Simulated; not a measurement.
# AlClH₅PSi: a few dozen steps of dynamics

What does AlClH₅PSi do in its first 100 fs at constant energy, with the temperature set to 300 K?

The runs use an electronic-structure code, Gaussian basis; r2SCAN/6-31G*.

**1. The relaxed structure**

The geometry comes from an earlier relaxation with PBE0-D4 in a triple-zeta def2 set; it is a stationary point, not always the lowest conformer.

SMILES `P[SiH2][AlH][Cl]`, 9 atoms, charge 0, spin multiplicity 1.

Atoms are counted from 1 here; the program's logs count them from 0.

Bond lengths: P1–Si2 2.274 Å, P1–H5 1.422 Å, P1–H6 1.422 Å, Si2–Al3 2.431 Å, Si2–H7 1.490 Å, Si2–H8 1.489 Å, Al3–Cl4 2.106 Å, Al3–H9 1.581 Å. Angles: Si2–P1–H5 94.8°, Si2–P1–H6 94.5°, H5–P1–H6 93.4°, P1–Si2–Al3 108.5°, P1–Si2–H7 106.4°, P1–Si2–H8 106.3°, Al3–Si2–H7 114.1°, Al3–Si2–H8 113.0°, H7–Si2–H8 108.1°, Si2–Al3–Cl4 115.3°, Si2–Al3–H9 127.7°, Cl4–Al3–H9 116.6°.

**2. The run**

Contents of in.yaml:

```yaml
crystal:
  periodic: [false, false, false]
  atoms:
    - {symbol: P, position_ang: [-1.571038, 1.428170, 0.034674]}
    - {symbol: Si, position_ang: [-0.246642, -0.109068, 1.061321]}
    - {symbol: Al, position_ang: [1.395418, -0.908098, -0.543557]}
    - {symbol: Cl, position_ang: [0.655344, -2.229749, -2.006329]}
    - {symbol: H, position_ang: [-0.488359, 2.172904, -0.509469]}
    - {symbol: H, position_ang: [-1.743412, 0.656601, -1.146911]}
    - {symbol: H, position_ang: [0.343318, 0.570327, 2.249061]}
    - {symbol: H, position_ang: [-1.154128, -1.184753, 1.548210]}
    - {symbol: H, position_ang: [2.897900, -0.442632, -0.704301]}
basis:
  gaussian: {orbitals: "6-31G*"}
hamiltonian: {xc: {name: r2SCAN}}
md: {timestep: 2 fs, n_steps: 50, ensemble: nve, temperature: 300, initial_velocities: maxwell_boltzmann, seed: 235}
```

The run is started by

```
$ dft run in.yaml --threads 2 --pin off --events-out ev --progress --plain --max-ram 4352MiB
```

What it wrote:

```text
Functional definition: r2SCAN
  name "r2SCAN"
  cite "Furness, Kaplan, Ning, Perdew & Sun, J. Phys. Chem. Lett. 11, 8208 (2020) doi:10.1021/acs.jpclett.0c02405"
  cite "Furness, Kaplan, Ning, Perdew & Sun, J. Phys. Chem. Lett. 11, 9248 (2020) doi:10.1021/acs.jpclett.0c03077"
  parent r2scan
  parameter k0 = 0.174
  parameter k1 = 0.065
  parameter a1 = 4.9479
  exchange = r2scan_x(k0 = k0, k1 = k1, a1 = a1)
  correlation = r2scan_c
1071 factors; their error is unknown
mean field evaluation 1: about -36363.1463 eV, gradient 1.8e1 eV
mean field evaluation 2: about -36363.2496 eV, gradient 1.8e1 eV
mean field evaluation 4: about -36364.3008 eV, gradient 9.4e-1 eV
mean field evaluation 8: about -36364.2454 eV, gradient 1.2e-1 eV
mean field evaluation 16: about -36364.2454 eV, gradient 2.0e-5 eV
mean field -36364.24541478 eV, -1336.3613704224 hartree, gradient 2.0e-5 eV, S^2 0.000000; 0 other end points of the search recorded, 0 dependent functions left out
the calculation of the forces begins
reference -36364.24542823 eV, -1336.3613709165 hartree; 32, 32 occupied and 54, 54 virtual orbitals, 1071 factors
md step     0: t =     0.00 fs  T =   300.0 K  F+E_penalty+E_count = -36364.24541478 eV  E_kin = 0.271446 eV  conserved = -36363.97396878 eV  (26 SCF iters)
these checks for a lower state are left out or cut short: starts, cluster_reference, orbital_swaps, neighbouring_geometries, increment
1071 factors; their error is unknown
mean field -36364.15838108 eV, -1336.3581719929 hartree, gradient 1.3e-5 eV, S^2 0.000000; 0 other end points of the search recorded, 0 dependent functions left out
the calculation of the forces begins
reference -36364.15839462 eV, -1336.3581724904 hartree; 32, 32 occupied and 54, 54 virtual orbitals, 1071 factors
md step     1: t =     2.00 fs  T =   216.9 K  F+E_penalty+E_count = -36364.15838108 eV  E_kin = 0.196282 eV  conserved = -36363.96209932 eV  (27 SCF iters)
these checks for a lower state are left out or cut short: starts, cluster_reference, orbital_swaps, neighbouring_geometries, increment
1071 factors; their error is unknown
mean field -36364.08606065 eV, -1336.3555142661 hartree, gradient 1.2e-5 eV, S^2 0.000000; 0 other end points of the search recorded, 0 dependent functions left out
the calculation of the forces begins
reference -36364.08607422 eV, -1336.3555147649 hartree; 32, 32 occupied and 54, 54 virtual orbitals, 1071 factors
md step     2: t =     4.00 fs  T =   145.3 K  F+E_penalty+E_count = -36364.08606065 eV  E_kin = 0.131460 eV  conserved = -36363.95460041 eV  (28 SCF iters)
[... from here on, the SCF cycles and remarks between the steps are left out ...]
md step     3: t =     6.00 fs  T =   174.3 K  F+E_penalty+E_count = -36364.12557092 eV  E_kin = 0.157704 eV  conserved = -36363.96786732 eV  (27 SCF iters)
md step     4: t =     8.00 fs  T =   161.0 K  F+E_penalty+E_count = -36364.11102680 eV  E_kin = 0.145632 eV  conserved = -36363.96539494 eV  (27 SCF iters)
md step     5: t =    10.00 fs  T =   112.6 K  F+E_penalty+E_count = -36364.05868913 eV  E_kin = 0.101923 eV  conserved = -36363.95676618 eV  (28 SCF iters)
md step     6: t =    12.00 fs  T =   139.6 K  F+E_penalty+E_count = -36364.08553171 eV  E_kin = 0.126312 eV  conserved = -36363.95922020 eV  (28 SCF iters)
md step     7: t =    14.00 fs  T =   210.8 K  F+E_penalty+E_count = -36364.15816609 eV  E_kin = 0.190703 eV  conserved = -36363.96746345 eV  (28 SCF iters)
md step     8: t =    16.00 fs  T =   217.9 K  F+E_penalty+E_count = -36364.16388785 eV  E_kin = 0.197195 eV  conserved = -36363.96669272 eV  (27 SCF iters)
md step     9: t =    18.00 fs  T =   165.6 K  F+E_penalty+E_count = -36364.11221331 eV  E_kin = 0.149825 eV  conserved = -36363.96238832 eV  (27 SCF iters)
md step    10: t =    20.00 fs  T =   121.4 K  F+E_penalty+E_count = -36364.07073929 eV  E_kin = 0.109884 eV  conserved = -36363.96085512 eV  (27 SCF iters)
md step    11: t =    22.00 fs  T =   113.2 K  F+E_penalty+E_count = -36364.06423641 eV  E_kin = 0.102437 eV  conserved = -36363.96179971 eV  (28 SCF iters)
md step    12: t =    24.00 fs  T =   128.1 K  F+E_penalty+E_count = -36364.07827047 eV  E_kin = 0.115952 eV  conserved = -36363.96231876 eV  (28 SCF iters)
md step    13: t =    26.00 fs  T =   151.3 K  F+E_penalty+E_count = -36364.09962893 eV  E_kin = 0.136875 eV  conserved = -36363.96275349 eV  (27 SCF iters)
md step    14: t =    28.00 fs  T =   166.8 K  F+E_penalty+E_count = -36364.11545668 eV  E_kin = 0.150955 eV  conserved = -36363.96450214 eV  (27 SCF iters)
md step    15: t =    30.00 fs  T =   159.6 K  F+E_penalty+E_count = -36364.10659050 eV  E_kin = 0.144403 eV  conserved = -36363.96218767 eV  (28 SCF iters)
md step    16: t =    32.00 fs  T =   161.4 K  F+E_penalty+E_count = -36364.10733624 eV  E_kin = 0.146023 eV  conserved = -36363.96131278 eV  (29 SCF iters)
md step    17: t =    34.00 fs  T =   170.2 K  F+E_penalty+E_count = -36364.12196176 eV  E_kin = 0.153996 eV  conserved = -36363.96796611 eV  (28 SCF iters)
md step    18: t =    36.00 fs  T =   124.8 K  F+E_penalty+E_count = -36364.07493445 eV  E_kin = 0.112938 eV  conserved = -36363.96199660 eV  (26 SCF iters)
md step    19: t =    38.00 fs  T =   100.9 K  F+E_penalty+E_count = -36364.04675215 eV  E_kin = 0.091330 eV  conserved = -36363.95542194 eV  (28 SCF iters)
md step    20: t =    40.00 fs  T =   171.5 K  F+E_penalty+E_count = -36364.11963280 eV  E_kin = 0.155183 eV  conserved = -36363.96444998 eV  (28 SCF iters)
md step    21: t =    42.00 fs  T =   233.2 K  F+E_penalty+E_count = -36364.17824232 eV  E_kin = 0.210959 eV  conserved = -36363.96728337 eV  (28 SCF iters)
md step    22: t =    44.00 fs  T =   222.3 K  F+E_penalty+E_count = -36364.16642908 eV  E_kin = 0.201133 eV  conserved = -36363.96529563 eV  (28 SCF iters)
md step    23: t =    46.00 fs  T =   176.2 K  F+E_penalty+E_count = -36364.11890915 eV  E_kin = 0.159446 eV  conserved = -36363.95946313 eV  (27 SCF iters)
md step    24: t =    48.00 fs  T =   171.0 K  F+E_penalty+E_count = -36364.11578584 eV  E_kin = 0.154740 eV  conserved = -36363.96104554 eV  (27 SCF iters)
md step    25: t =    50.00 fs  T =   185.1 K  F+E_penalty+E_count = -36364.13469776 eV  E_kin = 0.167446 eV  conserved = -36363.96725190 eV  (27 SCF iters)
md step    26: t =    52.00 fs  T =   145.9 K  F+E_penalty+E_count = -36364.09512145 eV  E_kin = 0.132029 eV  conserved = -36363.96309291 eV  (28 SCF iters)
md step    27: t =    54.00 fs  T =   112.6 K  F+E_penalty+E_count = -36364.05805750 eV  E_kin = 0.101884 eV  conserved = -36363.95617301 eV  (28 SCF iters)
md step    28: t =    56.00 fs  T =   171.4 K  F+E_penalty+E_count = -36364.11696260 eV  E_kin = 0.155095 eV  conserved = -36363.96186718 eV  (28 SCF iters)
md step    29: t =    58.00 fs  T =   242.7 K  F+E_penalty+E_count = -36364.19096745 eV  E_kin = 0.219596 eV  conserved = -36363.97137183 eV  (28 SCF iters)
md step    30: t =    60.00 fs  T =   201.4 K  F+E_penalty+E_count = -36364.14790684 eV  E_kin = 0.182242 eV  conserved = -36363.96566457 eV  (27 SCF iters)
md step    31: t =    62.00 fs  T =   118.8 K  F+E_penalty+E_count = -36364.06414201 eV  E_kin = 0.107533 eV  conserved = -36363.95660913 eV  (28 SCF iters)
md step    32: t =    64.00 fs  T =   112.1 K  F+E_penalty+E_count = -36364.06253105 eV  E_kin = 0.101455 eV  conserved = -36363.96107559 eV  (28 SCF iters)
md step    33: t =    66.00 fs  T =   137.5 K  F+E_penalty+E_count = -36364.08990882 eV  E_kin = 0.124445 eV  conserved = -36363.96546398 eV  (28 SCF iters)
md step    34: t =    68.00 fs  T =   124.7 K  F+E_penalty+E_count = -36364.07683533 eV  E_kin = 0.112787 eV  conserved = -36363.96404832 eV  (28 SCF iters)
md step    35: t =    70.00 fs  T =   108.3 K  F+E_penalty+E_count = -36364.05481282 eV  E_kin = 0.098013 eV  conserved = -36363.95679982 eV  (28 SCF iters)
md step    36: t =    72.00 fs  T =   168.6 K  F+E_penalty+E_count = -36364.11610691 eV  E_kin = 0.152512 eV  conserved = -36363.96359487 eV  (28 SCF iters)
md step    37: t =    74.00 fs  T =   219.9 K  F+E_penalty+E_count = -36364.16972066 eV  E_kin = 0.198967 eV  conserved = -36363.97075370 eV  (26 SCF iters)
md step    38: t =    76.00 fs  T =   178.6 K  F+E_penalty+E_count = -36364.12333126 eV  E_kin = 0.161607 eV  conserved = -36363.96172421 eV  (28 SCF iters)
md step    39: t =    78.00 fs  T =   135.5 K  F+E_penalty+E_count = -36364.08337191 eV  E_kin = 0.122613 eV  conserved = -36363.96075903 eV  (29 SCF iters)
md step    40: t =    80.00 fs  T =   122.9 K  F+E_penalty+E_count = -36364.07394297 eV  E_kin = 0.111240 eV  conserved = -36363.96270327 eV  (28 SCF iters)
md step    41: t =    82.00 fs  T =   123.5 K  F+E_penalty+E_count = -36364.07126824 eV  E_kin = 0.111721 eV  conserved = -36363.95954743 eV  (28 SCF iters)
md step    42: t =    84.00 fs  T =   163.8 K  F+E_penalty+E_count = -36364.11078404 eV  E_kin = 0.148191 eV  conserved = -36363.96259341 eV  (28 SCF iters)
md step    43: t =    86.00 fs  T =   204.7 K  F+E_penalty+E_count = -36364.15225217 eV  E_kin = 0.185230 eV  conserved = -36363.96702181 eV  (28 SCF iters)
md step    44: t =    88.00 fs  T =   199.1 K  F+E_penalty+E_count = -36364.14308983 eV  E_kin = 0.180162 eV  conserved = -36363.96292832 eV  (27 SCF iters)
md step    45: t =    90.00 fs  T =   191.6 K  F+E_penalty+E_count = -36364.13506850 eV  E_kin = 0.173333 eV  conserved = -36363.96173525 eV  (27 SCF iters)
md step    46: t =    92.00 fs  T =   204.8 K  F+E_penalty+E_count = -36364.15036121 eV  E_kin = 0.185328 eV  conserved = -36363.96503302 eV  (27 SCF iters)
md step    47: t =    94.00 fs  T =   185.5 K  F+E_penalty+E_count = -36364.13476044 eV  E_kin = 0.167878 eV  conserved = -36363.96688250 eV  (28 SCF iters)
md step    48: t =    96.00 fs  T =   123.4 K  F+E_penalty+E_count = -36364.06897764 eV  E_kin = 0.111636 eV  conserved = -36363.95734186 eV  (27 SCF iters)
md step    49: t =    98.00 fs  T =   132.6 K  F+E_penalty+E_count = -36364.07697969 eV  E_kin = 0.119966 eV  conserved = -36363.95701378 eV  (27 SCF iters)
these checks for a lower state are left out or cut short: starts, cluster_reference, orbital_swaps, neighbouring_geometries, increment
1071 factors; their error is unknown
mean field -36364.16555763 eV, -1336.3584357262 hartree, gradient 1.2e-5 eV, S^2 0.000000; 0 other end points of the search recorded, 0 dependent functions left out
the calculation of the forces begins
reference -36364.16557114 eV, -1336.3584362227 hartree; 32, 32 occupied and 54, 54 virtual orbitals, 1071 factors
1071 factors; their error is unknown
mean field evaluation 416: about -36364.1656 eV, gradient 1.7e-3 eV
mean field -36364.16555763 eV, -1336.3584357263 hartree, gradient 1.2e-5 eV, S^2 0.000000; 1 other end points of the search recorded, 0 dependent functions left out
the calculation of the forces begins
reference -36364.16557114 eV, -1336.3584362227 hartree; 32, 32 occupied and 54, 54 virtual orbitals, 1071 factors
md step    50: t =   100.00 fs  T =   220.0 K  F+E_penalty+E_count = -36364.16555763 eV  E_kin = 0.199047 eV  conserved = -36363.96651081 eV  (26 SCF iters)
Total energy: -36364.16557114 eV, -1336.3584362227 hartree
Atom 0 at    -1.640836     1.321492    -0.032899 Å, force     0.203215     0.194291     0.236511 eV/Å
Atom 1 at    -0.145253     0.003846     1.060808 Å, force     0.003292     0.260203     0.620580 eV/Å
Atom 2 at     1.452502    -1.067485    -0.408364 Å, force     0.578079    -0.007104    -0.265264 eV/Å
Atom 3 at     0.584832    -2.091350    -2.057383 Å, force     0.016766     0.038329     0.112311 eV/Å
Atom 4 at    -0.606559     2.157958    -0.591118 Å, force    -0.351499    -0.292758    -0.242054 eV/Å
Atom 5 at    -1.810919     0.401207    -1.112722 Å, force     0.211026     0.260479    -0.138832 eV/Å
Atom 6 at     0.476530     0.856830     2.187334 Å, force    -0.359889    -0.521099    -0.533795 eV/Å
Atom 7 at    -1.006104    -1.083387     1.634661 Å, force     0.130341     0.094156     0.168999 eV/Å
Atom 8 at     3.074046    -1.029125    -0.414141 Å, force    -0.431331    -0.026497     0.041544 eV/Å
Dipole moment:     0.209479     0.106140     0.181059 e Å
```

It took 68 s on 2 threads of AMD EPYC 9B45, shared host.

**3. Frames and traces**

Every 4 steps, with energies from the start:

```
time (fs)  T (K)  potential (meV)  conserved (meV)  Al3–H9 (Å)
      0.0    300              0.0             0.00       1.581
      8.0    161            134.4             8.57       1.604
     16.0    218             81.5             7.28       1.610
     24.0    128            167.1            11.65       1.577
     32.0    161            138.1            12.66       1.638
     40.0    172            125.8             9.52       1.546
     48.0    171            129.6            12.92       1.660
     56.0    171            128.5            12.10       1.523
     64.0    112            182.9            12.89       1.676
     72.0    169            129.3            10.37       1.506
     80.0    123            171.5            11.27       1.685
     88.0    199            102.3            11.04       1.498
     96.0    123            176.4            16.63       1.686
```

Positions (Å) and forces (eV/Å) at 100.0 fs:

```xyz
9

P    -1.641    1.321   -0.033    0.203    0.194    0.237
Si   -0.145    0.004    1.061    0.003    0.260    0.621
Al    1.453   -1.067   -0.408    0.578   -0.007   -0.265
Cl    0.585   -2.091   -2.057    0.017    0.038    0.112
H    -0.607    2.158   -0.591   -0.351   -0.293   -0.242
H    -1.811    0.401   -1.113    0.211    0.260   -0.139
H     0.477    0.857    2.187   -0.360   -0.521   -0.534
H    -1.006   -1.083    1.635    0.130    0.094    0.169
H     3.074   -1.029   -0.414   -0.431   -0.026    0.042
```

**4. Outcome**

| quantity | value |
| --- | --- |
| length | 50 steps of 2.0 fs |
| temperature, first and last frame | 300, 220 K |
| temperature, second half | mean 163 K, from 108 to 243 K |
| swing of the potential | 199 meV |
| largest change of the conserved energy | 19.37 meV |
| range of Al3–H9 | 1.498 to 1.686 Å |

The temperature starts at 300 K and ranges from 101 to 300 K; in so small a system it swings widely. The conserved energy moves by 19.37 meV, 9.7 % of the potential's swing: the step is long for the fastest motion. Al3–H9 swings most, by 0.19 Å; no bond breaks. A run of 100 fs gives no averages.
